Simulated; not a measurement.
# As2O3 (Arsenolite): lattice vibrations and screening, part 2 of 4

This session takes As2O3 (Arsenolite) and sets out to find the equilibrium cell, relax to small forces and stress and get the zone-centre modes.

DFT PBEsol, scalar-relativistic, plane waves, PAW.

### Step 4. Relaxing cell and atoms

File input.yaml:

```yaml
crystal:
  lattice:
    - [0.0, 5.5283786343, 5.5283786343]
    - [5.5283786343, 0.0, 5.5283786343]
    - [5.5283786343, 5.5283786343, 0.0]
  atoms:
    - { symbol: As, position: [0.3961488797, 0.3961488797, 0.3961488797] }
    - { symbol: As, position: [0.4384466391, 0.8538511203, 0.8538511203] }
    - { symbol: As, position: [0.3961488797, 0.3961488797, 0.8115533609] }
    - { symbol: As, position: [0.8538511203, 0.4384466391, 0.8538511203] }
    - { symbol: As, position: [0.8115533609, 0.3961488797, 0.3961488797] }
    - { symbol: As, position: [0.8538511203, 0.8538511203, 0.8538511203] }
    - { symbol: As, position: [0.3961488797, 0.8115533609, 0.3961488797] }
    - { symbol: As, position: [0.8538511203, 0.8538511203, 0.4384466391] }
    - { symbol: O, position: [0.9268893975, 0.5731106025, 0.5731106025] }
    - { symbol: O, position: [0.3231106025, 0.6768893975, 0.3231106025] }
    - { symbol: O, position: [0.5731106025, 0.9268893975, 0.9268893975] }
    - { symbol: O, position: [0.6768893975, 0.3231106025, 0.6768893975] }
    - { symbol: O, position: [0.5731106025, 0.9268893975, 0.5731106025] }
    - { symbol: O, position: [0.3231106025, 0.3231106025, 0.6768893975] }
    - { symbol: O, position: [0.9268893975, 0.5731106025, 0.9268893975] }
    - { symbol: O, position: [0.6768893975, 0.6768893975, 0.3231106025] }
    - { symbol: O, position: [0.3231106025, 0.6768893975, 0.6768893975] }
    - { symbol: O, position: [0.5731106025, 0.5731106025, 0.9268893975] }
    - { symbol: O, position: [0.6768893975, 0.3231106025, 0.3231106025] }
    - { symbol: O, position: [0.9268893975, 0.9268893975, 0.5731106025] }
basis:
  ecutwfc: 420
kpoints:
  mp_grid: { grid: [4, 4, 4] }
hamiltonian:
  xc: pbesol
scf:
  occupations: { method: gaussian, width: 0.02 }
output:
  forces: true
  stress: true
  eigenvalues: true
relax:
  adjacent_minimum: "off"
  f_tol: 0.005
  max_steps: 80
  cell: { stress_tol: 0.05 }
```

On the command line:

```
> dft run input.yaml --threads 8 --pin off --max-ram 22528MiB --backend cpu --events-out ev --progress --plain --runs-dir out
```

Standard output:

```text
Warning: RAYON_NUM_THREADS=8 ignored (pool sized by the plan → 8); use --threads N
Engine: dft, x86_64-unknown-linux-gnu
Pseudopotentials: kind: paw
Pseudopotential: As, paw, valence charge 15, recommended cutoff 420 eV (normal), As.paw
Pseudopotential: O, paw, valence charge 6, recommended cutoff 420 eV (normal), O.paw
Functional definition: PBEsol
  exchange = pbesol_x
  correlation = pbesol_c
Crystal: 20 atoms, lattice volume = 337.927 Å³
Basis set: ecut = 420 eV, 6615 PW (Γ), exchange–correlation on 108×108×108 points (8 copies of the dense FFT grid, shifted against one another)
Bands: 116, of which v1, the nominal top of the filled ones, is band 96 counted from 1 (95 counted from 0)
Symmetry: 48 space group operations
Space group: Fd-3m (ITA 227), of the structure as read, at distance tolerance 7.0e-5 Å
k-points: 8 of 64
Non-local potential: As, projectors of the file, l = 0: 2, l = 1: 2, l = 2: 3, l = 3: 1
Non-local potential: O, projectors of the file, l = 0: 2, l = 1: 2, l = 2: 1
PAW form: soft (Blöchl's): semilocal exchange-correlation on the pseudo side does not see the compensation charge
PAW frozen core: As, regenerated for the run's functional, and the local potential with it (the file was generated under x = pbe(κ = 0.804, μ = 0.2195149727645171), c = pbe(β = 0.06672455060314922))
PAW frozen core: O, regenerated for the run's functional, and the local potential with it (the file was generated under x = pbe(κ = 0.804, μ = 0.2195149727645171), c = pbe(β = 0.06672455060314922))
PAW one-centre angular grid: As, 590 points (default); XC on 64 Gauss nodes
PAW one-centre angular grid: O, 110 points (default); XC on 64 Gauss nodes
Initial density: superposition of atomic densities (neutral atoms: chi_scale 0, normalization atom), corrected by the library's trained network
Initial wavefunctions: pseudopotential atomic-orbital guess
Functional: x = pbesol(κ = 0.804, μ = 0.12345679012345678), c = pbesol(β = 0.046)
SCF iter   1: F=—  HF=-45228.024910 eV  |F-HF|=—  |Δ(HF+E_count)|=         —  Δρ=1.14e-2  dr2=3.46e-1  ethr=1.77e-3  ⟨swp⟩=6.1  Hψ=3487  notcnv=0
preconditioner: auto → Resta (q_TF=auto, 2.483 Å⁻¹)  ε∞=3.8  [insulator: Δε(μ)=4.011 eV  Ē_g=12.874 eV  σ=0.020 eV  W_gap=1.00  n_scr=88 (ndim 8)  ℏωp=21.4 eV  f_vac=0.222  D(μ)=0.00/eV (n_scr^D=0)  ε∞_Penn≈3.8]
SCF iter   2: F=—  HF=-45227.938465 eV  |F-HF|=—  |Δ(HF+E_count)|=   8.64e-2  Δρ=2.38e-3  dr2=1.12e-2  ethr=1.80e-4  ⟨swp⟩=2.0  Hψ=1501  notcnv=0  defer=114
SCF iter   3: F=—  HF=-45227.939708 eV  |F-HF|=—  |Δ(HF+E_count)|=   1.24e-3  Δρ=1.06e-3  dr2=3.12e-3  ethr=5.86e-6  ⟨swp⟩=2.0  Hψ=1230  notcnv=0  defer=114
SCF iter   4: F=—  HF=-45227.943000 eV  |F-HF|=—  |Δ(HF+E_count)|=   3.29e-3  Δρ=2.86e-4  dr2=5.48e-4  ethr=1.63e-6  ⟨swp⟩=2.0  Hψ=1171  notcnv=0  defer=114
SCF iter   5: F=—  HF=-45227.943845 eV  |F-HF|=—  |Δ(HF+E_count)|=   8.45e-4  Δρ=1.05e-4  dr2=9.51e-5  ethr=2.85e-7  ⟨swp⟩=2.0  Hψ=1617  notcnv=0  defer=114
SCF iter   6: F=—  HF=-45227.944009 eV  |F-HF|=—  |Δ(HF+E_count)|=   1.64e-4  Δρ=2.88e-5  dr2=4.36e-6  ethr=4.95e-8  ⟨swp⟩=2.0  Hψ=1200  notcnv=0  defer=114
SCF iter   7: F=—  HF=-45227.944031 eV  |F-HF|=—  |Δ(HF+E_count)|=   2.25e-5  Δρ=6.96e-6  dr2=2.63e-7  ethr=2.27e-9  ⟨swp⟩=2.6  Hψ=1171  notcnv=0  defer=114
SCF iter   8: F=-45227.944033 eV  HF=-45227.944033 eV  |F-HF|=2.71e-8  |Δ(HF+E_count)|=   1.18e-6  Δρ=1.54e-6  dr2=1.08e-8  ethr=5.21e-11  ⟨swp⟩=9.8  Hψ=3995  notcnv=0
SCF 1 converged in 8 iterations: F = -45227.944033 eV  dr2 = 1.08e-8
relax step   1: F+E_penalty+E_count = -45227.94403267 eV  Δ(F+E_penalty+E_count) = +0.000e0 eV  max|allowed force component| = 2.478e-2 eV/Å  Δτ_max = 0.0000 Å  P = +0.005 GPa  Ω = 337.927 Å³  (8 SCF iters, dr2 threshold 1.00e-7 eV, accepted)
[... 12 lines left out ...]
relax step   2: F+E_penalty+E_count = -45227.94245065 eV  Δ(F+E_penalty+E_count) = +1.582e-3 eV  max|allowed force component| = 1.814e-2 eV/Å  Δτ_max = 0.0028 Å  P = -0.082 GPa  Ω = 338.543 Å³  energy of the carried Pulay correction = -1.753e-3 eV  (6 SCF iters, dr2 threshold 3.84e-8 eV, accepted)
[... 9 lines left out ...]
relax step   3: F+E_penalty+E_count = -45227.94349070 eV  Δ(F+E_penalty+E_count) = -1.040e-3 eV  max|allowed force component| = 4.134e-3 eV/Å  Δτ_max = 0.0011 Å  P = -0.033 GPa  Ω = 338.220 Å³  energy of the carried Pulay correction = -8.333e-4 eV  (5 SCF iters, dr2 threshold 2.06e-8 eV, accepted)
[... 9 lines left out ...]
relax step   4: F+E_penalty+E_count = -45227.94399604 eV  Δ(F+E_penalty+E_count) = -5.053e-4 eV  max|allowed force component| = 4.143e-3 eV/Å  Δτ_max = 0.0000 Å  P = -0.029 GPa  Ω = 338.220 Å³  stress off target by 2.87e-2 GPa  SCF on the basis re-selected at this cell (its energy is not comparable with the rows above)  (5 SCF iters)
basis re-selected at this cell: Δ(F+E_penalty+E_count) = -5.053e-4 eV, ΔP = +0.004 GPa vs the last step (what re-selecting the basis moved, of the pressure what is left beyond the Pulay correction that the steps carried, after the strain that the cell walked since its last selection, with what the two solves' SCF thresholds leave and, on support functions, any second-order correction that the steps lacked; it is no measure of the basis error at this ecutwfc). This SCF's stress stands 2.87e-2 GPa from its target on what of the cell is left free (relax.cell.stress_tol is 5.00e-2 GPa) and its largest allowed force component is 4.14e-3 eV/Å (relax.f_tol is 5.00e-3 eV/Å): within both
SCF converged after 5 iterations
Free energy (F): -45227.943996 eV
Harris-Foulkes:  -45227.943996 eV  (|F-HF|=9.46e-11)
Internal energy: -45227.943996 eV  (E = F + TS)
E sigma→0 (E₀):  -45227.943996 eV
Fermi energy:    6.000569 eV
--- Per-component energies (eV) ---
  E_band       = -2755.608654
  E_kinetic    = 2909.751193
  E_local      = -26280.510823  (includes V_loc(G=0)·N_el)
  E_nonlocal   = -4747.528672
  E_hartree    = 12850.023924
  E_xc         = -1493.123959
  E_vxc        = -1741.417021  (∫ρ·V_xc dr)
  E_paw        = -16182.062467  (= ΣΔE_a)
  E_vpaw       = 1404.019333  (= ΣTr[D̂ρ^β])
  E_aug_tail   = 0.029346  (compensation charges beyond the density's cutoff)
  E_ewald      = -12292.677421
  E_core_change = 8.154884  (= ΣΔE_core)
  E_smearing   = -0.000000  (= −TS)
  E_closure    = -0.000000  (closes the sum)
  Σ components = -45227.943996   (vs F -45227.943996, Δ=0.00e0)
--- Forces (eV/Å), atoms counted from 1 ---
  atom   1  As     0.00370314     0.00370314     0.00370314
  atom   2  As    -0.00370314     0.00370314     0.00370314
  atom   3  As    -0.00370314    -0.00370314     0.00370314
  atom   4  As     0.00370314    -0.00370314     0.00370314
  atom   5  As     0.00370314    -0.00370314    -0.00370314
  atom   6  As    -0.00370314    -0.00370314    -0.00370314
  atom   7  As    -0.00370314     0.00370314    -0.00370314
  atom   8  As     0.00370314     0.00370314    -0.00370314
  atom   9  O      0.00414291     0.00000000     0.00000000
  atom  10  O     -0.00000000     0.00414291    -0.00000000
  atom  11  O     -0.00414291     0.00000000     0.00000000
  atom  12  O     -0.00000000    -0.00414291    -0.00000000
  atom  13  O      0.00000000     0.00414291     0.00000000
  atom  14  O     -0.00000000    -0.00000000     0.00414291
  atom  15  O      0.00000000    -0.00414291     0.00000000
  atom  16  O     -0.00000000    -0.00000000    -0.00414291
  atom  17  O     -0.00414291    -0.00000000    -0.00000000
  atom  18  O      0.00000000     0.00000000     0.00414291
  atom  19  O      0.00414291    -0.00000000    -0.00000000
  atom  20  O      0.00000000     0.00000000    -0.00414291
  max |Σ_I F_I| component: 1.10e-17 eV/Å
--- Stress (GPa, compression-positive) ---
       -0.028708      -0.000000      -0.000000
       -0.000000      -0.028708       0.000000
       -0.000000       0.000000      -0.028708
  P = ⅓ Tr σ = -0.0287 GPa (-0.287 kbar)
--- Band table (eV; the first three rows and the last of 8) ---
  k-point 0: bands = ["-30.9025", "-30.9025", "-30.8996", "-30.8996", "-30.8968", "-30.8968", "-30.8968", "-30.8963", "-30.8963", "-30.8963", "-30.8859", "-30.8859", "-30.8859", "-30.8844", "-30.8844", "-30.8844", "-30.7814", "-30.7814", "-30.7812", "-30.7812", "-30.7803", "-30.7803", "-30.7803", "-30.7800", "-30.7800", "-30.7800", "-30.7649", "-30.7649", "-30.7649", "-30.7648", "-30.7648", "-30.7648", "-30.7257", "-30.7244", "-30.7183", "-30.7183", "-30.7183", "-30.7179", "-30.7179", "-30.7179", "-15.6840", "-15.1881", "-14.0046", "-14.0046", "-14.0046", "-13.9756", "-13.9756", "-13.9756", "-13.2321", "-13.2321", "-12.8956", "-12.8956", "-5.9592", "-5.9592", "-5.9592", "-5.5103", "-5.5103", "-5.5103", "-2.1258", "-1.5972", "-1.5972", "-1.5972", "-1.5676", "-1.1075", "-1.1075", "-1.1075", "-0.4976", "0.4301", "0.4301", "0.4301", "0.4750", "0.4750", "0.4750", "0.8970", "1.9035", "1.9035", "1.9035", "2.4105", "2.4105", "2.4271", "2.4271", "2.5363", "2.5363", "2.5363", "2.8283", "2.8283", "2.8283", "3.6554", "3.6554", "3.6554", "3.7465", "3.7465", "3.7465", "3.8381", "3.8381", "3.8381", "8.0412", "8.0412", "8.3108", "8.3108", "8.3108", "9.3746", "9.3746", "10.0121", "10.1453", "10.4417", "10.4417", "10.4417", "11.7448", "11.8032", "11.8032", "11.8032", "12.2019", "12.2019", "12.2019", "12.2343"]
[... 3 lines left out ...]
--- Relaxed structure (3 steps of the walk, 3 accepted, 1 SCFs on fresh bases) ---
  F+E_penalty+E_count = -45227.94399604 eV   max|allowed force component| = 4.143e-3 eV/Å   (the final SCF, on the basis selected at the relaxed cell)
  cell:  # Å, volume = 338.2197 Å³
    - [4.904295581662006e-34, 5.529972679267824, 5.529972679267824]
    - [5.529972679267824, 2.4839938660366006e-34, 5.529972679267824]
    - [5.529972679267824, 5.529972679267824, 1.655995910691067e-34]
  atoms:
    - { symbol: As, position: [0.39613537361228285, 0.39613537361228285, 0.39613537361228285] }
    - { symbol: As, position: [0.43840612083684816, 0.8538646263877172, 0.8538646263877173] }
    - { symbol: As, position: [0.39613537361228285, 0.39613537361228285, 0.8115938791631516] }
    - { symbol: As, position: [0.8538646263877172, 0.43840612083684816, 0.8538646263877173] }
    - { symbol: As, position: [0.8115938791631516, 0.39613537361228285, 0.3961353736122828] }
    - { symbol: As, position: [0.8538646263877172, 0.8538646263877172, 0.8538646263877172] }
    - { symbol: As, position: [0.39613537361228285, 0.8115938791631516, 0.3961353736122828] }
    - { symbol: As, position: [0.8538646263877172, 0.8538646263877172, 0.43840612083684816] }
    - { symbol: O, position: [0.9267362851059808, 0.5732637148940192, 0.5732637148940192] }
    - { symbol: O, position: [0.32326371489401917, 0.6767362851059808, 0.32326371489401917] }
    - { symbol: O, position: [0.5732637148940193, 0.9267362851059807, 0.9267362851059806] }
    - { symbol: O, position: [0.6767362851059807, 0.3232637148940193, 0.6767362851059806] }
    - { symbol: O, position: [0.5732637148940192, 0.9267362851059808, 0.5732637148940192] }
    - { symbol: O, position: [0.32326371489401917, 0.32326371489401917, 0.6767362851059808] }
    - { symbol: O, position: [0.9267362851059807, 0.5732637148940193, 0.9267362851059806] }
    - { symbol: O, position: [0.6767362851059807, 0.6767362851059807, 0.3232637148940193] }
    - { symbol: O, position: [0.3232637148940193, 0.6767362851059807, 0.6767362851059806] }
    - { symbol: O, position: [0.5732637148940192, 0.5732637148940192, 0.9267362851059808] }
    - { symbol: O, position: [0.6767362851059808, 0.32326371489401917, 0.32326371489401917] }
    - { symbol: O, position: [0.9267362851059807, 0.9267362851059807, 0.5732637148940193] }
```

Wall time 26 s (8 threads of Intel Xeon at 2.50GHz (Skylake/Cascade Lake), shared host); peak memory 1.7 GiB.

Relaxation path:

| step | E - E(step 1) (eV/cell) | largest force component (eV/Å) | pressure (GPa) | volume (Å³) |
| --- | --- | --- | --- | --- |
| 1 | 0.0000 | 0.0248 | 0.01 | 337.93 |
| 2 | 0.0016 | 0.0181 | -0.08 | 338.54 |
| 3 | 0.0005 | 0.0041 | -0.03 | 338.22 |
| 4 | 0.0000 | 0.0041 | -0.03 | 338.22 |

Step 1 is the start. Step 4 repeats the geometry before it on a plane-wave basis chosen anew for that cell, so its energy need not be comparable with the rows above.

|  | before | after | change |
| --- | --- | --- | --- |
| a (Å) | 7.818 | 7.821 | 0.0 % |
| b (Å) | 7.818 | 7.821 | 0.0 % |
| c (Å) | 7.818 | 7.821 | 0.0 % |
| volume (Å³/atom) | 16.90 | 16.91 | +0.1 % |
| shortest distance (Å) | 1.814 | 1.813 | 0.0 % |
| space group (0.01 Å) | Fd-3m | Fd-3m | same |

Forces and stress were held to the start's 48 operations: a distortion of lower symmetry was not tested.

(Part 2 of 4 ends here.)
